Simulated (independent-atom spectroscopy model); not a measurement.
**CrSBr: spectra and optical constants from atomic data**

Aim: from the formula and density of CrSBr, work out its thin-foil X-ray spectrum, its fluorescence spectrum, its core-loss edges and its X-ray refractive index.

The numbers are computed with independent-atom spectroscopy model (version 2): independent atoms, textbook formulas over atomic cross sections; no chemical shifts or fine structure; level and line energies, yields and scattering factors come from tables.

### Step 1. Composition and density

| Property | Result |
| --- | --- |
| formula | CrSBr |
| density | 3.854 g/cm³ (from a DFT-relaxed cell) |
| molar mass | 163.96 g/mol |
| atoms per volume | 42.5 per nm³ |

| element | atoms (%) | mass (%) |
| --- | --- | --- |
| Cr | 33.3 | 31.7 |
| S | 33.3 | 19.6 |
| Br | 33.3 | 48.7 |

### Step 2. EDX spectrum in the electron microscope

Model: thin-foil X-ray emission: photons = atoms x relativistic binary-encounter-Bethe cross section (averaged denominator) with Coster-Kronig feeding x tabulated yield and branching; no absorption or detector response; main K, L (from Ca) and M (from Gd) lines over 0.5 percent, close pairs merged.

Settings:

```json
{
  "elements": ["Cr", "S", "Br"],
  "counts": [1, 1, 1],
  "density": 3.854,
  "beam_energy": 100.0,
  "range_end": 40
}
```

Units: density in g/cm³, beam_energy in keV, range_end in keV.

Values from the result record (blanks as "-"):

```text
status: converged
line_element: ["Cr", "Cr", "Cr", "Cr", "Cr", "Br", "Br", "Br", "Br", "Br", "Br", "S", "S", "Cr", "Cr", "Br", "Br", "Br"]
line_name: ["Ll", "Ln", "La1+2", "Lb1", "Lb3+4", "Ll", "Ln", "La1+2", "Lb6", "Lb1", "Lb3+4", "Ka1+2", "Kb1+3", "Ka1+2", "Kb1+3", "Ka1+2", "Kb1+3", "Kb2"]
line_energy [keV]: [0.5004, 0.5096, 0.5722, 0.5814, 0.6521, 1.2934, 1.3395, 1.4808, 1.5226, 1.5259, 1.5977, 2.3074, 2.464, 5.4116, 5.9467, 11.908, 13.29, 13.469]
line_intensity [% of strongest]: [8.4049, 2.491, 52.823, 16.551, 3.7063, 4.3075, 1.6303, 100.0, 0.50288, 42.941, 5.7796, 88.523, 5.4654, 92.947, 11.959, 58.2, 8.8784, 0.66935]
```

Spectrum (EDX); heights are relative areas.

```
   Cr Lℓ 0.5004      8.40 ###
   Cr Lη 0.5096      2.49 #
Cr Lα1+2 0.5722      52.8 #################
  Cr Lβ1 0.5814      16.6 #####
Cr Lβ3+4 0.6521      3.71 #
    Br Lℓ 1.293      4.31 #
    Br Lη 1.339      1.63 #
 Br Lα1+2 1.481       100 ################################
   Br Lβ6 1.523     0.503 
   Br Lβ1 1.526      42.9 ##############
 Br Lβ3+4 1.598      5.78 ##
  S Kα1+2 2.307      88.5 ############################
  S Kβ1+3 2.464      5.47 ##
 Cr Kα1+2 5.412      92.9 ##############################
 Cr Kβ1+3 5.947      12.0 ####
 Br Kα1+2 11.91      58.2 ###################
 Br Kβ1+3 13.29      8.88 ###
   Br Kβ2 13.47     0.669
```
(% of the strongest)

### Step 3. XRF spectrum

Model: primary fluorescence of a thick sample under monochromatic X-rays (Sherman equation, cascade cross sections of xraylib); no secondary enhancement or detector response; lines over 1 keV and 0.3 percent, close pairs merged; depth is the 1/e depth of the way in and out.

Settings:

```json
{
  "elements": ["Cr", "S", "Br"],
  "counts": [1, 1, 1],
  "density": 3.854,
  "photon_energy": 8.048,
  "incidence_angle": 45,
  "take_off_angle": 45
}
```

Units: density in g/cm³, photon_energy in keV, incidence_angle in degrees, take_off_angle in degrees.

Values from the result record (blanks as "-"):

```text
status: converged
line_element: ["Br", "S", "Cr", "Cr"]
line_name: ["La1+2", "Ka1+2", "Ka1+2", "Kb1+3"]
line_energy [keV]: [1.4808, 2.3074, 5.4116, 5.9467]
line_intensity [% of strongest]: [0.49321, 1.5221, 100.0, 14.879]
line_depth [um]: [1.083, 1.1278, 5.2607, 6.0834]
```

Spectrum (XRF), without widths or background.

```
Br Lα1+2 1.481     0.493 
 S Kα1+2 2.307      1.52 
Cr Kα1+2 5.412       100 ################################
Cr Kβ1+3 5.947      14.9 #####
```
(% of the strongest)

### Step 4. Core-loss edges

Model: core-loss signal of a thin specimen = atoms x partial cross section (first Born, Dirac-Hartree-Slater continuum), each subshell from its own tabulated edge; single scattering, no white lines; K, p, d and f edges from 35 to 3200 eV, the lower partner alone where a pair is split widely.

Settings:

```json
{
  "elements": ["Cr", "S", "Br"],
  "counts": [1, 1, 1],
  "density": 3.854,
  "beam_energy": 80,
  "collection_angle": 10,
  "window": 100
}
```

Units: density in g/cm³, beam_energy in keV, collection_angle in mrad, window in eV.

Values from the result record (blanks as "-"):

```text
status: converged
edge_element: ["Cr", "Br", "S", "Br", "Cr", "Br"]
edge_name: ["M23", "M45", "L23", "M23", "L23", "L3"]
edge_energy [eV]: [42.2, 69.0, 162.5, 182.0, 574.1, 1550.0]
edge_cross_section [b]: [80861.0, 145740.0, 58577.0, 9435.5, 4057.0, 127.21]
edge_signal [% of strongest]: [55.482, 100.0, 40.192, 6.4741, 2.7837, 0.087281]
```

Spectrum (EELS); heights are relative areas.

```
Cr M23 42.20      55.5 ##############################
Br M45 69.00       100 ################################
 S L23 162.5      40.2 ############################
Br M23 182.0      6.47 #####################
Cr L23 574.1      2.78 #################
  Br L3 1550    0.0873 ###
```
(bars on a logarithmic scale, % of the strongest)

### Step 5. Optical constants in the X-ray range

Model: refractive index n = 1 - delta + i beta from Henke atomic scattering factors, independent atoms (rough under about 100 eV); 1/e length of the intensity, critical angle sqrt(2 delta) where beta is under 0.3 delta.

Settings:

```json
{
  "elements": ["Cr", "S", "Br"],
  "counts": [1, 1, 1],
  "density": 3.854,
  "photon_energy": [91.84, 1670.0, 1740.0, 6403.8, 9251.7, 12398.4, 27800.0]
}
```

Units: density in g/cm³, photon_energy in eV.

Values from the result record (blanks as "-"):

```text
status: converged
delta: [0.022106, 0.00021725, 0.00020513, 1.7415e-05, 8.4926e-06, 4.6586e-06, 9.5374e-07]
beta: [0.012269, 6.9533e-05, 6.0541e-05, 1.4971e-06, 3.8631e-07, 1.2761e-07, 1.8251e-08]
attenuation_length [um]: [0.087559, 0.84967, 0.9366, 10.291, 27.606, 62.36, 194.45]
critical_angle [deg]: ["-", "-", 1.1605, 0.33814, 0.23613, 0.17489, 0.079132]
electron_density [1/A^3]: 1.0615
```

As a table, with the wavelength and the ratio β/δ:

| energy (eV) | λ (nm) | δ | β | β/δ | 1/e length (μm) |
| --- | --- | --- | --- | --- | --- |
| 91.840 | 13.50 | 0.0221 | 0.0123 | 0.56 | 0.0876 |
| 1670.0 | 0.7424 | 2.17e-04 | 6.95e-05 | 0.32 | 0.850 |
| 1740.0 | 0.7126 | 2.05e-04 | 6.05e-05 | 0.30 | 0.937 |
| 6403.8 | 0.1936 | 1.74e-05 | 1.50e-06 | 0.086 | 10.3 |
| 9251.7 | 0.1340 | 8.49e-06 | 3.86e-07 | 0.045 | 27.6 |
| 12398 | 0.1000 | 4.66e-06 | 1.28e-07 | 0.027 | 62.4 |
| 27800 | 0.04460 | 9.54e-07 | 1.83e-08 | 0.019 | 194 |

### Step 6. Summary of results

```
                   quantity                value
   strongest thin-foil line  Br Lα1+2, 1.481 keV
strongest fluorescence line  Cr Kα1+2, 5.412 keV
         depth of that line              5.26 μm
        strongest loss edge     Br M45, 69.00 eV
           δ, β at 27800 eV   9.54e-07, 1.83e-08
     1/e length at 27800 eV               194 μm
       critical angle there              0.0791°
```

In words: In the thin-foil spectrum the strongest is Br Lα1+2 at 1.481 keV; Br gives 44 % of the summed signal with 33 % of the atoms. Cr Kα1+2 follows closely at 93 %. The strongest feature of the fluorescence is Cr Kα1+2 at 5.412 keV. With 33 % of the atoms, Cr carries 98 % of the listed signal. The strongest feature of the loss spectrum is Br M45 at 69.00 eV. With 33 % of the atoms, Br carries 52 % of the listed signal. S L23 and Br M23 lie only 20 eV apart and may overlap. From 91.84 to 27800 eV the 1/e length grows by a factor of 2200. Independent atoms give no chemical shifts, near-edge structure or detector effects.
